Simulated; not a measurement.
# CuS (Cmcm): seeking the equilibrium cell, part 3 of 3

Where does the pressure of CuS (Cmcm) vanish?

DFT r²SCAN, scalar-relativistic, plane waves, PAW.

### Step 4. Next volume, run 3

input.yaml reads:

```yaml
crystal:
  lattice:
    - [1.8890560138, -3.2752262463, 0.0]
    - [1.8890560138, 3.2752262463, 0.0]
    - [0.0, 0.0, 16.4173987715]
  atoms:
    - { symbol: Cu, position: [0.6587069888, 0.3412930112, 0.75], spin: 0.05 }
    - { symbol: Cu, position: [0.3412930112, 0.6587069888, 0.25], spin: 0.05 }
    - { symbol: Cu, position: [0.6656020315, 0.3343979685, 0.1067200729], spin: 0.05 }
    - { symbol: Cu, position: [0.3343979685, 0.6656020315, 0.6067200729], spin: 0.05 }
    - { symbol: Cu, position: [0.3343979685, 0.6656020315, 0.8932799271], spin: 0.05 }
    - { symbol: Cu, position: [0.6656020315, 0.3343979685, 0.3932799271], spin: 0.05 }
    - { symbol: S, position: [0.6740659442, 0.3259340558, 0.25] }
    - { symbol: S, position: [0.3259340558, 0.6740659442, 0.75] }
    - { symbol: S, position: [0.9992140681, 0.0007859319, 0.0640051773] }
    - { symbol: S, position: [0.0007859319, 0.9992140681, 0.5640051773] }
    - { symbol: S, position: [0.0007859319, 0.9992140681, 0.9359948227] }
    - { symbol: S, position: [0.9992140681, 0.0007859319, 0.4359948227] }
basis:
  ecutwfc: 500
  ecutrho_ratio: 4
kpoints:
  mp_grid: { grid: [8, 8, 2] }
hamiltonian:
  xc: r2scan
scf:
  occupations: { method: gaussian, width: 0.05 }
output:
  forces: true
  stress: true
  eigenvalues: true
  populations: true
magnetization:
  spin_polarized: true
relax:
  f_tol: 0.01
  max_steps: 40
  cell: { stress_tol: 0.1, fix: [volume] }
```

Started as:

```
$ dft run input.yaml --threads 4 --pin off --max-ram 10240MiB --backend cpu --events-out ev --progress --plain --runs-dir out
```

Log (excerpt; [...] marks lines left out):

```text
Warning: RAYON_NUM_THREADS=4 ignored (pool sized by the plan → 4); use --threads N
[...]
Pseudopotentials: kind: paw
Pseudopotential: Cu, paw, valence charge 19, recommended cutoff 500 eV (meta_gga), Cu.paw
Pseudopotential: S, paw, valence charge 6, recommended cutoff 500 eV (meta_gga), S.paw
Functional definition: r2SCAN
[...]
Crystal: 12 atoms, lattice volume = 203.152 Å³
Basis set: ecut = 500 eV, 5075 PW (Γ), exchange–correlation on 120×120×480 points (64 copies of the dense FFT grid, shifted against one another)
[...]
WARN: the starting moments were not kept: the SCF closed with an absolute magnetisation of 5.0e-5 μB, where they sum to 0.3 μB in size (6 sites). That is at most 0.1 of that sum. Measured as dr2_m measures the in/out step, that magnetisation stands 2.7e-10 eV from none, at or under the [...]
    - { symbol: S, position: [0.9991005276725408, 0.0008994723274592387, 0.43584457879816524] }
--- Löwdin populations: 12 sites ---
  site symbol       q [e]    m [muB]
     0     Cu     18.3665    -0.0000
     1     Cu     18.3665    -0.0000
     2     Cu     18.3386     0.0000
     3     Cu     18.3386     0.0000
     4     Cu     18.3386     0.0000
     5     Cu     18.3386     0.0000
     6      S      6.7526    -0.0000
     7      S      6.7526    -0.0000
     8      S      6.3120    -0.0000
     9      S      6.3120    -0.0000
    10      S      6.3120    -0.0000
    11      S      6.3120    -0.0000
  spilling = 0.007730 (of n_electrons = 150.000000)
```

Run time: 1.7 min. Hardware: 4 threads of Intel Xeon 6975P-C (Granite Rapids), shared host; peak memory 2.2 GiB.

Step by step:

```csv
step,energy from step 1 (meV/atom),largest force component (eV/Å),pressure (GPa),volume (Å³/atom)
1,0.0,0.045,-0.76,16.929
2,0.0,0.019,-0.78,16.929
3,0.0,0.002,-0.80,16.929
4,0.0,0.002,-0.80,16.929
```

Step 1 is the start. Step 4 repeats the geometry before it on a plane-wave basis chosen anew for the final cell, which leaves the energy as it was. The run keeps the 8 symmetry operations that it found, so it can't reach a distortion that breaks them.

Result: volume 16.929 Å³/atom, pressure -0.80 GPa, no gap, no moment left.

### Step 5. A new volume, run 4

input.yaml reads:

```yaml
crystal:
  lattice:
    - [1.882888514, -3.2673035165, 0.0]
    - [1.882888514, 3.2673035165, 0.0]
    - [0.0, 0.0, 16.3591829523]
  atoms:
    - { symbol: Cu, position: [0.6585541748, 0.3414458252, 0.75], spin: 0.05 }
    - { symbol: Cu, position: [0.3414458252, 0.6585541748, 0.25], spin: 0.05 }
    - { symbol: Cu, position: [0.6656771384, 0.3343228616, 0.1068402649], spin: 0.05 }
    - { symbol: Cu, position: [0.3343228616, 0.6656771384, 0.6068402649], spin: 0.05 }
    - { symbol: Cu, position: [0.3343228616, 0.6656771384, 0.8931597351], spin: 0.05 }
    - { symbol: Cu, position: [0.6656771384, 0.3343228616, 0.3931597351], spin: 0.05 }
    - { symbol: S, position: [0.6741867986, 0.3258132014, 0.25] }
    - { symbol: S, position: [0.3258132014, 0.6741867986, 0.75] }
    - { symbol: S, position: [0.9991005277, 0.0008994723, 0.0641554212] }
    - { symbol: S, position: [0.0008994723, 0.9991005277, 0.5641554212] }
    - { symbol: S, position: [0.0008994723, 0.9991005277, 0.9358445788] }
    - { symbol: S, position: [0.9991005277, 0.0008994723, 0.4358445788] }
basis:
  ecutwfc: 500
  ecutrho_ratio: 4
kpoints:
  mp_grid: { grid: [8, 8, 2] }
hamiltonian:
  xc: r2scan
scf:
  occupations: { method: gaussian, width: 0.05 }
output:
  forces: true
  stress: true
  eigenvalues: true
  populations: true
magnetization:
  spin_polarized: true
relax:
  f_tol: 0.01
  max_steps: 40
  cell: { stress_tol: 0.1, fix: [volume] }
```

Started as:

```
$ dft run input.yaml --threads 4 --pin off --max-ram 10240MiB --backend cpu --events-out ev --progress --plain --runs-dir out
```

Log (excerpt; [...] marks lines left out):

```text
Warning: RAYON_NUM_THREADS=4 ignored (pool sized by the plan → 4); use --threads N
[...]
[... 4 set-up lines as earlier in the session ...]
[...]
Crystal: 12 atoms, lattice volume = 201.282 Å³
Basis set: ecut = 500 eV, 5075 PW (Γ), exchange–correlation on 120×120×480 points (64 copies of the dense FFT grid, shifted against one another)
[...]
WARN: the starting moments were not kept: the SCF closed with an absolute magnetisation of 5.0e-5 μB, where they sum to 0.3 μB in size (6 sites). That is at most 0.1 of that sum. Measured as dr2_m measures the in/out step, that magnetisation stands 2.6e-10 eV from none, at or under the [...]
    - { symbol: S, position: [0.999053819048195, 0.0009461809518048758, 0.43571925059594824] }
--- Löwdin populations: 12 sites ---
  site symbol       q [e]    m [muB]
     0     Cu     18.3660    -0.0000
     1     Cu     18.3660    -0.0000
     2     Cu     18.3378    -0.0000
     3     Cu     18.3378    -0.0000
     4     Cu     18.3378    -0.0000
     5     Cu     18.3378    -0.0000
     6      S      6.7509    -0.0000
     7      S      6.7509    -0.0000
     8      S      6.3107    -0.0000
     9      S      6.3107    -0.0000
    10      S      6.3107    -0.0000
    11      S      6.3107    -0.0000
  spilling = 0.007814 (of n_electrons = 150.000000)
```

It took 1.7 min on 4 threads of Intel Xeon 6975P-C (Granite Rapids), shared host; peak memory 2.1 GiB.

Step by step:

```csv
step,energy from step 1 (meV/atom),largest force component (eV/Å),pressure (GPa),volume (Å³/atom)
1,0.0,0.034,0.03,16.774
2,0.0,0.015,0.01,16.774
3,0.0,0.003,0.00,16.774
4,0.0,0.003,0.00,16.774
```

Step 1 is the start. Step 4 repeats the geometry before it on a plane-wave basis chosen anew for the final cell, which leaves the energy as it was. The run keeps the 8 symmetry operations that it found, so it can't reach a distortion that breaks them.

Result: volume 16.774 Å³/atom, pressure 0.00 GPa, a metal on this mesh, no moment left.

### Step 6. The runs together

```csv
run,functional,volume (Å³/atom),pressure (GPa),energy from the first of its functional (meV/atom),k mesh
1,PBE,17.134,0.06,0.0,6×6×2
2,r2SCAN,17.134,-1.79,0.0,8×8×2
3,r2SCAN,16.929,-0.80,-1.7,8×8×2
4,r2SCAN,16.774,0.00,-2.0,8×8×2
```

The functional changes along the chain: a cheaper one finds the volume first.

### Step 7. Summary of results

This closing draws on all 3 parts. Changes of volume or cell count from the first structure of part 1.

| quantity | value |
| --- | --- |
| volume | 16.774 Å³/atom |
| pressure | 0.00 GPa |
| conventional cell | a = 3.767 Å, b = 6.537 Å, c = 16.350 Å, α = 90.00°, β = 90.00°, γ = 90.00° |
| gap on the mesh | none (metal) |

In words: The volume went from 16.71 to 16.77 Å³/atom (+0.4 %), where 0.00 GPa is left. A run loses the moments it was seeded with; other starts can end magnetic.
